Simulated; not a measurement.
# TiPd(100) (Pmma bulk, slab 11 Å thick): simulated STM

The task: relax TiPd(100) (Pmma bulk, slab 11 Å thick) and compute the vacuum tail of its states by energy, as an STM tip samples it.

Method: DFT PBE, scalar-relativistic, plane waves, PAW.

### 1 The starting structure

It takes space group P2/m (No. 10, monoclinic). The conventional cell has a = 4.876 Å, b = 2.775 Å, c = 28.426 Å, α = 90.00°, β = 90.00°, γ = 90.00°. Ti (site symmetry m) has 6 Pd at 2.73 to 2.87 Å and 3 Ti at 2.78 to 3.02 Å as nearest neighbours. Pd (site symmetry m) has 6 Ti at 2.73 to 2.87 Å and 3 Pd at 2.78 to 2.92 Å as nearest neighbours. Ti (site symmetry m) is surrounded by 8 Pd at 2.73 to 2.87 Å and 4 Ti at 2.78 to 3.02 Å. Around Pd (site symmetry m) lie 8 Ti at 2.73 to 2.87 Å and 4 Pd at 2.78 to 2.92 Å.

Coordinates:

```cif
data_structure
_symmetry_space_group_name_H-M 'P 1'
_symmetry_Int_Tables_number 1
_cell_length_a 2.7751
_cell_length_b 4.8758
_cell_length_c 28.4261
_cell_angle_alpha 90.000
_cell_angle_beta 90.000
_cell_angle_gamma 90.000
_cell_volume 384.63
loop_
_atom_site_label
_atom_site_type_symbol
_atom_site_fract_x
_atom_site_fract_y
_atom_site_fract_z
_atom_site_occupancy
Ti1 Ti 0.00000 0.70248 0.29902 1
Pd1 Pd 0.50000 0.18660 0.29902 1
Ti2 Ti 0.00000 0.29752 0.37941 1
Pd2 Pd 0.50000 0.81340 0.37941 1
Ti3 Ti 0.00000 0.70248 0.45980 1
Pd3 Pd 0.50000 0.18660 0.45980 1
Ti4 Ti 0.00000 0.29752 0.54020 1
Pd4 Pd 0.50000 0.81340 0.54020 1
Ti5 Ti 0.00000 0.70248 0.62059 1
Pd5 Pd 0.50000 0.18660 0.62059 1
Ti6 Ti 0.00000 0.29752 0.70098 1
Pd6 Pd 0.50000 0.81340 0.70098 1
```

Slab cut from the bulk at the bulk's listed lattice constants, lower half held.

### 2 Relaxing the atoms

input.yaml

```yaml
crystal:
  lattice:
    - [2.77508999, 0.0, 0.0]
    - [0.0, 4.8757813, 0.0]
    - [0.0, 0.0, 28.4261296547]
  atoms:
    - { symbol: Ti, position: [0.0, 0.70247786, 0.2990206582] }
    - { symbol: Pd, position: [0.5, 0.18660448, 0.2990206582] }
    - { symbol: Ti, position: [0.0, 0.29752214, 0.3794123929] }
    - { symbol: Pd, position: [0.5, 0.81339552, 0.3794123929] }
    - { symbol: Ti, position: [0.0, 0.70247786, 0.4598041275] }
    - { symbol: Pd, position: [0.5, 0.18660448, 0.4598041275] }
    - { symbol: Ti, position: [0.0, 0.29752214, 0.5401958725] }
    - { symbol: Pd, position: [0.5, 0.81339552, 0.5401958725] }
    - { symbol: Ti, position: [0.0, 0.70247786, 0.6205876071] }
    - { symbol: Pd, position: [0.5, 0.18660448, 0.6205876071] }
    - { symbol: Ti, position: [0.0, 0.29752214, 0.7009793418] }
    - { symbol: Pd, position: [0.5, 0.81339552, 0.7009793418] }
basis:
  ecutwfc: 420.0
  fft_grid_basis: typed
kpoints:
  mp_grid: { grid: [9, 5, 1] }
hamiltonian:
  xc: pbe
scf:
  occupations: { method: gaussian, width: 0.1 }
output:
  forces: true
  eigenvalues: true
efield:
  axis: 3
  dipole_correction: true
  ramp_width: 0.04
relax:
  adjacent_minimum: "off"
  f_tol: 0.04
  max_steps: 40
  constraints: [{ sites: [0, 1, 2, 3, 4, 5] }]
```

Run with:

```console
dft run input.yaml --threads 2 --pin off --max-ram 4423MiB --backend cpu --events-out ev --progress --plain --runs-dir out
```

What it wrote:

```text
Warning: RAYON_NUM_THREADS=2 ignored (pool sized by the plan → 2); use --threads N
Engine: dft, aarch64-unknown-linux-gnu
Pseudopotentials: kind: paw
Pseudopotential: Ti, paw, valence charge 12, recommended cutoff 420 eV (normal), Ti.paw
Pseudopotential: Pd, paw, valence charge 18, recommended cutoff 420 eV (normal), Pd.paw
Functional definition: PBE
  parameter kappa = 0.804
  parameter beta = 0.06672455060314922
  exchange = pbe_x(kappa = kappa, mu = beta*pi^2/3)
  correlation = pbe_c(beta = beta)
Crystal: 12 atoms, lattice volume = 384.626 Å³
Basis set: ecut = 420 eV, 7579 PW (Γ), exchange–correlation on 40×72×384 points (8 copies of the dense FFT grid, shifted against one another)
Bands: 108, of which v1, the nominal top of the filled ones, is band 90 counted from 1 (89 counted from 0)
Symmetry: 2 space group operations
k-points: 15 of 45 (time reversal used)
Non-local potential: Ti, projectors of the file, l = 0: 3, l = 1: 2, l = 2: 3, l = 3: 1
Non-local potential: Pd, projectors of the file, l = 0: 2, l = 1: 2, l = 2: 2, l = 3: 1
PAW form: soft (Blöchl's): semilocal exchange-correlation on the pseudo side does not see the compensation charge
PAW one-centre angular grid: Ti, 590 points (default); XC on 64 Gauss nodes
PAW one-centre angular grid: Pd, 590 points (default); XC on 64 Gauss nodes
Initial density: superposition of atomic densities (neutral atoms: chi_scale 0, normalization atom), corrected by the library's trained network
Initial wavefunctions: pseudopotential atomic-orbital guess
Functional: x = pbe(κ = 0.804, μ = 0.2195149727645171), c = pbe(β = 0.06672455060314922)
SCF iter   1: F=—  HF=-56838.703597 eV  |F-HF|=—  |Δ(HF+E_count)|=         —  Δρ=8.36e-3  dr2=2.62e0  ethr=1.77e-3  p=0.000 e·Å  D=1.78e-13 V/Å  ΔV_dip=-0.00 eV  dr2_dipole=7.62e-6  V_vac-E_F(+/−)=4.09/4.09 eV  ⟨swp⟩=6.6  Hψ=6434  notcnv=0
efield: sawtooth ramp at fractional position 0.9800 (placed from the atoms, in the widest stretch of the axis that holds none; the zero of the levels goes with the place), width 0.0400; the density the first Hamiltonian is built on has a dipole p = 0.000 e·Å; the dipole correction subtracts the counter field D = 1.78e-13 V/Å, which shifts the + side's vacuum level by -0.00 eV against the − side's; the planar-averaged density in the ramp window peaks in size at 5.4e-6 e/Å³
preconditioner: auto → LDOS  [metal: Δε(μ)=0.014 eV  Ē_g=4.160 eV  σ=0.100 eV  W_gap=0.08  n_scr=72 (ndim 8)  ℏωp=17.4 eV  f_vac=0.477  D(μ)=16.46/eV (n_scr^D=154)  β→1.0]
SCF iter   2: F=—  HF=-56838.663992 eV  |F-HF|=—  |Δ(HF+E_count)|=   3.96e-2  Δρ=3.58e-3  dr2=6.46e-2  ethr=1.45e-3  p=-0.000 e·Å  D=-1.01e-6 V/Å  ΔV_dip=0.00 eV  dr2_dipole=2.19e-5  V_vac-E_F(+/−)=4.15/4.15 eV  ⟨swp⟩=1.2  Hψ=1880  notcnv=0  defer=4
SCF iter   3: F=—  HF=-56838.663956 eV  |F-HF|=—  |Δ(HF+E_count)|=   3.60e-5  Δρ=3.10e-3  dr2=4.84e-2  ethr=3.59e-5  p=0.000 e·Å  D=5.02e-6 V/Å  ΔV_dip=-0.00 eV  dr2_dipole=4.68e-7  V_vac-E_F(+/−)=4.18/4.18 eV  ⟨swp⟩=2.5  Hψ=2950  notcnv=0  defer=13
SCF iter   4: F=—  HF=-56838.656467 eV  |F-HF|=—  |Δ(HF+E_count)|=   7.49e-3  Δρ=7.16e-4  dr2=3.03e-3  ethr=2.69e-5  p=-0.000 e·Å  D=-1.21e-6 V/Å  ΔV_dip=0.00 eV  dr2_dipole=2.21e-7  V_vac-E_F(+/−)=4.17/4.17 eV  ⟨swp⟩=2.1  Hψ=2228  notcnv=0  defer=13
SCF iter   5: F=—  HF=-56838.656323 eV  |F-HF|=—  |Δ(HF+E_count)|=   1.45e-4  Δρ=1.60e-4  dr2=1.35e-4  ethr=1.68e-6  p=-0.000 e·Å  D=-4.79e-7 V/Å  ΔV_dip=0.00 eV  dr2_dipole=2.83e-8  V_vac-E_F(+/−)=4.18/4.18 eV  ⟨swp⟩=2.7  Hψ=2311  notcnv=0  defer=6
SCF iter   6: F=-56838.656402 eV  HF=-56838.656407 eV  |F-HF|=4.70e-6  |Δ(HF+E_count)|=   8.45e-5  Δρ=6.28e-5  dr2=3.34e-5  ethr=2.22e-8  p=-0.000 e·Å  D=-5.02e-7 V/Å  ΔV_dip=0.00 eV  dr2_dipole=8.90e-10  V_vac-E_F(+/−)=4.18/4.18 eV  ⟨swp⟩=9.5  Hψ=7398  notcnv=0
SCF 1 converged in 6 iterations: F = -56838.656402 eV  dr2 = 3.34e-5
relax step   1: F+E_penalty+E_count = -56838.65640250 eV  Δ(F+E_penalty+E_count) = +0.000e0 eV  max|allowed force component| = 3.788e-1 eV/Å  Δτ_max = 0.0000 Å  (6 SCF iters, dr2 threshold 4.00e-5 eV, accepted)
[... 14 lines left out ...]
relax step   2: F+E_penalty+E_count = -56838.69495869 eV  Δ(F+E_penalty+E_count) = -3.856e-2 eV  max|allowed force component| = 6.943e-2 eV/Å  Δτ_max = 0.1075 Å  (7 SCF iters, dr2 threshold 8.97e-6 eV, accepted)
[... 13 lines left out ...]
relax step   3: F+E_penalty+E_count = -56838.69893174 eV  Δ(F+E_penalty+E_count) = -3.973e-3 eV  max|allowed force component| = 2.410e-2 eV/Å  Δτ_max = 0.0752 Å  (10 SCF iters, accepted)
[... 13 lines left out ...]
relax step   4: F+E_penalty+E_count = -56838.69952893 eV  Δ(F+E_penalty+E_count) = -5.972e-4 eV  max|allowed force component| = 2.307e-2 eV/Å  Δτ_max = 0.0429 Å  (10 SCF iters, accepted)
SCF converged after 10 iterations
Free energy (F): -56838.699529 eV
Harris-Foulkes:  -56838.699529 eV  (|F-HF|=6.88e-8)
Internal energy: -56838.616194 eV  (E = F + TS)
E sigma→0 (E₀):  -56838.657861 eV
Entropy (-TS):   -0.083335 eV (-6.945 meV/atom)
Fermi energy:    6.377374 eV
Dipole field:    D = 0.000701 V/Å  (p = 0.001489 e·Å, saw-weighted, corrected)
Work function:   Φ+ = 4.1758 eV   Φ− = 4.1958 eV
Levels:          The Fermi level and band energies are counted from a zero that moves with the ramp; work functions are not
--- Per-component energies (eV) ---
  E_band       = -3845.429378
  E_kinetic    = 4714.899177
  E_local      = -293964.188353  (includes V_loc(G=0)·N_el)
  E_nonlocal   = 1338.283205
  E_hartree    = 144533.710590
  E_xc         = -1600.510768
  E_vxc        = -2006.081349  (∫ρ·V_xc dr)
  E_paw        = -28781.300163  (= ΣΔE_a)
  E_vpaw       = -2995.772093  (= ΣTr[D̂ρ^β])
  E_aug_tail   = 0.002010  (compensation charges beyond the density's cutoff)
  E_efield     = 0.000001  (sawtooth field / dipole correction)
  E_vefield    = -0.002513  (∫n·V_field dr)
  E_ewald      = 116920.488106
  E_smearing   = -0.083335  (= −TS)
  E_closure    = -0.000000  (closes the sum)
  Σ components = -56838.699529   (vs F -56838.699529, Δ=0.00e0)
--- Forces (eV/Å), atoms counted from 1 ---
  atom   1  Ti     0.00000000    -0.17789669     0.12889700
  atom   2  Pd     0.00000000     0.38080679     0.10862356
  atom   3  Ti    -0.00000000    -0.05966432    -0.35450912
  atom   4  Pd    -0.00000000    -0.14557124    -0.10812449
  atom   5  Ti     0.00000000    -0.07797153     0.18228821
  atom   6  Pd     0.00000000     0.07241926     0.04170591
  atom   7  Ti     0.00000000     0.00233930    -0.00210148
  atom   8  Pd     0.00000000     0.02299826    -0.00553259
  atom   9  Ti    -0.00000000    -0.02307361     0.00945299
  atom  10  Pd     0.00000000     0.00907428     0.00753093
  atom  11  Ti     0.00000000    -0.00512719    -0.00919032
  atom  12  Pd    -0.00000000     0.00181746     0.00095029
  max |Σ_I F_I| component: 1.51e-4 eV/Å
--- Band table (eV; the first three rows and the last of 15) ---
  k-point 0: bands = ["-78.8137", "-78.7966", "-78.7409", "-78.6655", "-78.3467", "-78.2840", "-50.9380", "-50.9120", "-50.8681", "-50.8348", "-50.7761", "-50.7556", "-44.5497", "-44.5390", "-44.5081", "-44.4996", "-44.4766", "-44.4456", "-44.4188", "-44.3957", "-44.3871", "-44.3779", "-44.3230", "-44.2425", "-44.1423", "-44.0990", "-44.0181", "-43.9377", "-43.9310", "-43.8623", "-27.3832", "-27.3577", "-27.2371", "-27.2007", "-27.1994", "-27.1845", "-27.1569", "-27.1519", "-27.1089", "-27.0640", "-27.0358", "-27.0207", "-26.7175", "-26.6938", "-26.6865", "-26.6750", "-26.6164", "-26.6030", "-0.6789", "-0.1479", "0.6207", "1.1194", "1.1571", "1.2098", "1.2653", "1.2863", "1.3536", "1.4659", "1.5557", "1.6536", "1.9130", "2.0584", "2.1495", "2.4859", "2.9093", "3.1800", "3.3197", "3.4635", "3.4932", "3.5443", "3.5860", "3.6287", "3.6419", "3.6580", "3.8425", "3.9876", "4.0619", "4.1012", "4.1394", "4.1679", "4.3204", "4.4116", "4.5761", "4.5967", "5.5423", "5.6791", "5.8217", "5.9181", "6.0030", "6.0226", "6.1159", "6.4095", "6.5073", "6.6061", "6.6801", "6.7198", "6.9223", "7.0660", "7.0849", "7.1843", "7.4893", "7.6353", "8.1249", "8.4181", "8.4379", "8.4806", "8.6066", "8.6615"]
[... 3 lines left out ...]
--- Relaxed structure (4 steps of the walk, 4 accepted, 0 SCFs on fresh bases) ---
  F+E_penalty+E_count = -56838.69952893 eV   max|allowed force component| = 2.307e-2 eV/Å
  atoms:
    - { symbol: Ti, position: [0.0, 0.70247786, 0.29902065820000007] }
    - { symbol: Pd, position: [0.5, 0.18660448, 0.29902065820000007] }
    - { symbol: Ti, position: [0.0, 0.29752214, 0.37941239290000006] }
    - { symbol: Pd, position: [0.5, 0.81339552, 0.37941239290000006] }
    - { symbol: Ti, position: [0.0, 0.70247786, 0.45980412750000005] }
    - { symbol: Pd, position: [0.5, 0.18660448, 0.45980412750000005] }
    - { symbol: Ti, position: [-5.616885223304669e-20, 0.30588287944832654, 0.540146481859516] }
    - { symbol: Pd, position: [0.5, 0.8142646693209372, 0.5417126896110025] }
    - { symbol: Ti, position: [3.644871913399067e-18, 0.7087968121187308, 0.6237926317912371] }
    - { symbol: Pd, position: [0.5, 0.19388462608372423, 0.621325491711873] }
    - { symbol: Ti, position: [8.599426800870111e-19, 0.2692536588557016, 0.7017355103535768] }
    - { symbol: Pd, position: [0.5, 0.7703350451310271, 0.7031284662082289] }
```

It took 3.1 min on 2 threads of Arm Neoverse V1, shared host; peak memory 1 GiB.

Step by step:

| step | E - E(step 1) (eV/cell) | largest force component (eV/Å) |
| --- | --- | --- |
| 1 | 0.0000 | 0.3788 |
| 2 | -0.0386 | 0.0694 |
| 3 | -0.0425 | 0.0241 |
| 4 | -0.0431 | 0.0231 |

Step 1 is the start.

The cell repeats along c, and a dipole correction in the vacuum removes the field between the copies.

Atoms 1, 2, 3, 4, 5, 6, counted from 1, stay fixed.

From the log: work function 4.18 eV (top face), 4.20 eV (bottom face).

(Part 1 of 2 ends here.)
